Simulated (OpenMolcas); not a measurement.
# Ag⁵⁺ among point charges: CASSCF and CASPT2 levels and susceptibility, part 2 of 2

How does a field of 4 point charges split the states of Ag⁵⁺, and what χT follows?

OpenMolcas 26.06; ANO-RCC-VTZP, DKH2, active space 6 electrons in 5 orbitals (4d), orbitals: per spin and parity. Surroundings: 4 point charges of -2.5 e arranged as a tetrahedron (Td), 2.12 Å from the ion. The steps go on from the part before.

## 7. CASPT2: IPEA 0.25, imaginary shift 0.1 (closed shells correlated: 4s 4p)

File a.inp:

```
>>> COPY JOB001 $Project.JobIph
&CASPT2
Multistate=5 1 2 3 4 5
NoMult
Frozen=14
IPEA=0.25
Imaginary=0.1
MaxIter=60
WThr=0.0 0.3 0.05
PrWF=0.5
NoMix
>>> COPY JOB002 $Project.JobIph
&CASPT2
Multistate=45 1 2 3 4 5 6 7 8 9 10 11 12 13 14 15 16 17 18 19 20 21 22
23 24 25 26 27 28 29 30 31 32 33 34 35 36 37 38 39 40 41 42 43 44 45
NoMult
Frozen=14
IPEA=0.25
Imaginary=0.1
MaxIter=60
WThr=0.0 0.3 0.05
PrWF=0.5
NoMix
>>> COPY JOB003 $Project.JobIph
&CASPT2
Multistate=50 1 2 3 4 5 6 7 8 9 10 11 12 13 14 15 16 17 18 19 20 21 22
23 24 25 26 27 28 29 30 31 32 33 34 35 36 37 38 39 40 41 42 43 44 45 46
47 48 49 50
NoMult
Frozen=14
IPEA=0.25
Imaginary=0.1
MaxIter=60
WThr=0.0 0.3 0.05
PrWF=0.5
NoMix
```

Log:

```text
Orbital specifications:
      -----------------------

      Symmetry species                           1
                                                 a
      Frozen orbitals                           14
      Inactive orbitals                          4
      Active orbitals                            5
      Secondary orbitals                        45
      Deleted orbitals                           0
      Number of basis functions                 68
Type of calculation                        SS-CASPT2
      Fock operator                              state-specific
      IPEA shift                                 0.25
      Real shift                                 0.00
      Imaginary shift                            0.10
      The input orbitals will be transformed to quasi-canonical
Reference energy:       -5318.0087246646
      E2 (Non-variational):      -0.3544953714
      Shift correction:          -0.0000612027
      E2 (Variational):          -0.3545565742
      Total energy:           -5318.3632812388
      Residual norm:              0.0000000370
      Reference weight:           0.95902
      Contributions to the CASPT2 correlation energy
      Active & Virtual Only:         -0.0885244527
      One Inactive Excited:          -0.1793639844
      Two Inactive Excited:          -0.0866069344
Reference energy:       -5318.0087246646
      E2 (Non-variational):      -0.3544763125
      Shift correction:          -0.0000610859
      E2 (Variational):          -0.3545373984
      Total energy:           -5318.3632620630
      Residual norm:              0.0000000358
      Reference weight:           0.95904
      Contributions to the CASPT2 correlation energy
      Active & Virtual Only:         -0.0885050822
      One Inactive Excited:          -0.1793644086
      Two Inactive Excited:          -0.0866068217
::    CASPT2 Root  1     Total energy:  -5318.36328124
::    CASPT2 Root  2     Total energy:  -5318.36326206
::    CASPT2 Root  3     Total energy:  -5318.35669474
::    CASPT2 Root  4     Total energy:  -5318.35636934
::    CASPT2 Root  5     Total energy:  -5318.35669448
Orbital specifications:
      -----------------------

      Symmetry species                           1
                                                 a
      Frozen orbitals                           14
      Inactive orbitals                          4
      Active orbitals                            5
      Secondary orbitals                        45
      Deleted orbitals                           0
      Number of basis functions                 68
Type of calculation                        SS-CASPT2
      Fock operator                              state-specific
      IPEA shift                                 0.25
      Real shift                                 0.00
      Imaginary shift                            0.10
      The input orbitals will be transformed to quasi-canonical
Reference energy:       -5317.9044157597
      E2 (Non-variational):      -0.3610531957
      Shift correction:          -0.0000619270
      E2 (Variational):          -0.3611151227
      Total energy:           -5318.2655308824
      Residual norm:              0.0000006372
      Reference weight:           0.95820
      Contributions to the CASPT2 correlation energy
      Active & Virtual Only:         -0.0892860758
      One Inactive Excited:          -0.1892721706
      Two Inactive Excited:          -0.0824949493
Reference energy:       -5317.9044157597
      E2 (Non-variational):      -0.3610185376
      Shift correction:          -0.0000619268
      E2 (Variational):          -0.3610804644
      Total energy:           -5318.2654962242
      Residual norm:              0.0000006392
      Reference weight:           0.95821
      Contributions to the CASPT2 correlation energy
      Active & Virtual Only:         -0.0892780469
      One Inactive Excited:          -0.1892621821
      Two Inactive Excited:          -0.0824783086
::    CASPT2 Root  1     Total energy:  -5318.26553088
::    CASPT2 Root  2     Total energy:  -5318.26549622
::    CASPT2 Root  3     Total energy:  -5318.26553939
::    CASPT2 Root  4     Total energy:  -5318.26438216
::    CASPT2 Root  5     Total energy:  -5318.26459037
::    CASPT2 Root  6     Total energy:  -5318.26102518
::    CASPT2 Root  7     Total energy:  -5318.26131206
::    CASPT2 Root  8     Total energy:  -5318.26100347
::    CASPT2 Root  9     Total energy:  -5318.26042486
::    CASPT2 Root 10     Total energy:  -5318.26053441
::    CASPT2 Root 11     Total energy:  -5318.26056972
::    CASPT2 Root 12     Total energy:  -5318.25749379
::    CASPT2 Root 13     Total energy:  -5318.25737801
::    CASPT2 Root 14     Total energy:  -5318.25755205
::    CASPT2 Root 15     Total energy:  -5318.25463406
::    CASPT2 Root 16     Total energy:  -5318.25220024
::    CASPT2 Root 17     Total energy:  -5318.25201231
::    CASPT2 Root 18     Total energy:  -5318.25208744
::    CASPT2 Root 19     Total energy:  -5318.24515608
::    CASPT2 Root 20     Total energy:  -5318.24523495
::    CASPT2 Root 21     Total energy:  -5318.24497964
::    CASPT2 Root 22     Total energy:  -5318.24608485
::    CASPT2 Root 23     Total energy:  -5318.24248236
::    CASPT2 Root 24     Total energy:  -5318.24244639
::    CASPT2 Root 25     Total energy:  -5318.24253894
::    CASPT2 Root 26     Total energy:  -5318.24245406
::    CASPT2 Root 27     Total energy:  -5318.24232258
::    CASPT2 Root 28     Total energy:  -5318.23734614
::    CASPT2 Root 29     Total energy:  -5318.23734368
::    CASPT2 Root 30     Total energy:  -5318.23734598
Orbital specifications:
      -----------------------

      Symmetry species                           1
                                                 a
      Frozen orbitals                           14
      Inactive orbitals                          4
      Active orbitals                            5
      Secondary orbitals                        45
      Deleted orbitals                           0
      Number of basis functions                 68
Type of calculation                        SS-CASPT2
      Fock operator                              state-specific
      IPEA shift                                 0.25
      Real shift                                 0.00
      Imaginary shift                            0.10
      The input orbitals will be transformed to quasi-canonical
Reference energy:       -5317.8522545070
      E2 (Non-variational):      -0.3639814098
      Shift correction:          -0.0000630468
      E2 (Variational):          -0.3640444566
      Total energy:           -5318.2162989636
      Residual norm:              0.0000005036
      Reference weight:           0.95771
      Contributions to the CASPT2 correlation energy
      Active & Virtual Only:         -0.0894995614
      One Inactive Excited:          -0.1947251227
      Two Inactive Excited:          -0.0797567257
Reference energy:       -5317.8522545070
      E2 (Non-variational):      -0.3642943556
      Shift correction:          -0.0000632596
      E2 (Variational):          -0.3643576151
      Total energy:           -5318.2166121221
      Residual norm:              0.0000005007
      Reference weight:           0.95763
      Contributions to the CASPT2 correlation energy
      Active & Virtual Only:         -0.0896587835
      One Inactive Excited:          -0.1948421373
      Two Inactive Excited:          -0.0797934347
::    CASPT2 Root  1     Total energy:  -5318.21629896
::    CASPT2 Root  2     Total energy:  -5318.21661212
::    CASPT2 Root  3     Total energy:  -5318.21588335
::    CASPT2 Root  4     Total energy:  -5318.21555314
::    CASPT2 Root  5     Total energy:  -5318.21556046
::    CASPT2 Root  6     Total energy:  -5318.21499706
::    CASPT2 Root  7     Total energy:  -5318.21221381
::    CASPT2 Root  8     Total energy:  -5318.21237177
::    CASPT2 Root  9     Total energy:  -5318.21223309
::    CASPT2 Root 10     Total energy:  -5318.21181801
::    CASPT2 Root 11     Total energy:  -5318.21136638
::    CASPT2 Root 12     Total energy:  -5318.21155508
::    CASPT2 Root 13     Total energy:  -5318.21130808
::    CASPT2 Root 14     Total energy:  -5318.20906018
::    CASPT2 Root 15     Total energy:  -5318.20908937
::    CASPT2 Root 16     Total energy:  -5318.20905222
::    CASPT2 Root 17     Total energy:  -5318.20276397
::    CASPT2 Root 18     Total energy:  -5318.20277267
::    CASPT2 Root 19     Total energy:  -5318.19845793
::    CASPT2 Root 20     Total energy:  -5318.19814061
::    CASPT2 Root 21     Total energy:  -5318.19826562
::    CASPT2 Root 22     Total energy:  -5318.19595866
::    CASPT2 Root 23     Total energy:  -5318.18245326
::    CASPT2 Root 24     Total energy:  -5318.18649956
::    CASPT2 Root 25     Total energy:  -5318.18634905
::    CASPT2 Root 26     Total energy:  -5318.17901837
::    CASPT2 Root 27     Total energy:  -5318.17899161
::    CASPT2 Root 28     Total energy:  -5318.17907021
::    CASPT2 Root 29     Total energy:  -5318.15626082
::    CASPT2 Root 30     Total energy:  -5318.15626158
```

This run: 22 s of run time, 1 thread of Arm Neoverse V2, shared host.

SS-CASPT2: lowest energy less the reference's lowest, -0.3545 hartree; reference weights 0.948 to 0.959.

States without spin-orbit coupling:

```tsv
state	degeneracy	E (cm-1)	free-ion L (%)
5E	2	0	D (100)
5T2	3	1467	D (100)
3T1	3	21454	H (93)
3E	2	21681	H (99)
3T2	3	22421	H (95)
3T1	3	22554	H (90)
3T1	3	23220	P (61)
3A2	1	23843	F (100)
3T2	3	24399	F (92)
3A1	1	25720	G (100)
3T1	3	25931	F (72)
3T1	3	26509	G (91)
3E	2	26531	G (99)
3T2	3	27638	G (96)
1E	2	32222	I (96)
3E	2	32256	D (99)
1T2	3	32396	I (93)
1A2	1	32543	I (100)
3T2	3	32991	D (100)
1T2	3	33140	I (78)
1A1	1	33240	I (78)
1T1	3	33330	I (83)
1T2	3	33844	G (71)
1E	2	35226	G (97)
```

With spin-orbit coupling:

| E (cm-1) | Degeneracy | Label | 2S+1 |
| --- | --- | --- | --- |
| 0 | 1 | A1 | 5 |
| 100 | 3 | T1 | 5 |
| 190 | 2 | E | 5 |
| 470 | 3 | T2 | 5 |
| 2060 | 1 | A2 | 5 |
| 2750 | 3 | T2 | 5 |
| 3360 | 3 | T1 | 5 |
| 4100 | 2 | E | 5 |
| 4570 | 3 | T2 | 5 |
| 5280 | 3 | T1 | 5 |
| 5680 | 1 | A1 | 5 |
| 21300 | 3 | T2 | 3 |
| 21620 | 2 | E | 3 |
| 22070 | 3 | T1 | 3 |
| 22110 | 1 | A1 | 3 |
| 22430 | 3 | T2 | 3 |
| 22620 | 3 | T2 | 3 |
| 22760 | 3 | T1 | 3 |
| 22790 | 2 | E | 3 |
| 23040 | 3 | T1 | 3 |
| 23070 | 2 | E | 3 |
| 23180 | 1 | A2 | 3 |
| 23320 | 3 | T2 | 3 |
| 23380 | 1 | A1 | 3 |

Powder χT (cm³ K/mol): 0.15 at 2 K, 0.37 at 5 K, 0.74 at 10 K, 1.48 at 20 K, 3.33 at 50 K, 4.52 at 100 K, 4.90 at 150 K, 5.08 at 200 K, 5.18 at 250 K, 5.25 at 300 K.

## 8. The methods side by side

A. CASSCF
B. SS-CASPT2, IPEA 0.25, imaginary shift 0.1 (closed shells correlated: 4s 4p)

```tsv
method	ground state	first state of that spin (cm-1)	first gap with spin-orbit (cm-1)	χT at 300 K
A	5E	5T2 1510	110.1	5.24
B	5E	5T2 1467	104.4	5.25
```

## 9. Results

The summary covers parts 1 to 2.

```
                                            quantity                                                                        value
                                              method  SS-CASPT2, IPEA 0.25, imaginary shift 0.1 (closed shells correlated: 4s 4p)
                              spin-free ground state                                               5E, 2-fold in its orbital part
first state of the same spin within the active space                                                             5T2 at 1470 cm⁻¹
                                        lowest level                                                                    1-fold A1
                                          next level                                                                   104.4 cm⁻¹
                                         χT at 300 K                                                               5.25 cm³ K/mol
                           effective moment at 300 K                                                                      6.48 μB
```

Cost by method:

```tsv
method	time of its own steps	time with the reference
A. CASSCF	23 s	23 s
B. SS-CASPT2, IPEA 0.25, imaginary shift 0.1, +4s 4p	22 s	45 s
```

Times are of one thread on a shared host.

What this shows: The spin-free ground state (5E) comes to 100 % from free-ion D terms and keeps the highest spin of the shell. χT at 300 K is 5.25, against 3.01 cm³ K/mol for the spin alone, so orbital moment adds to it. An active space of the d shell alone favours high spin; real ions in strong fields can be low spin. CASPT2 does not keep the components of a term degenerate, and the means are used. An orbital doublet at a regular site is open to a Jahn-Teller distortion, which this geometry leaves out. The field of point charges can differ much from that of real complexes. Point charges carry no covalency, so the field is a model and not that of real ligands.
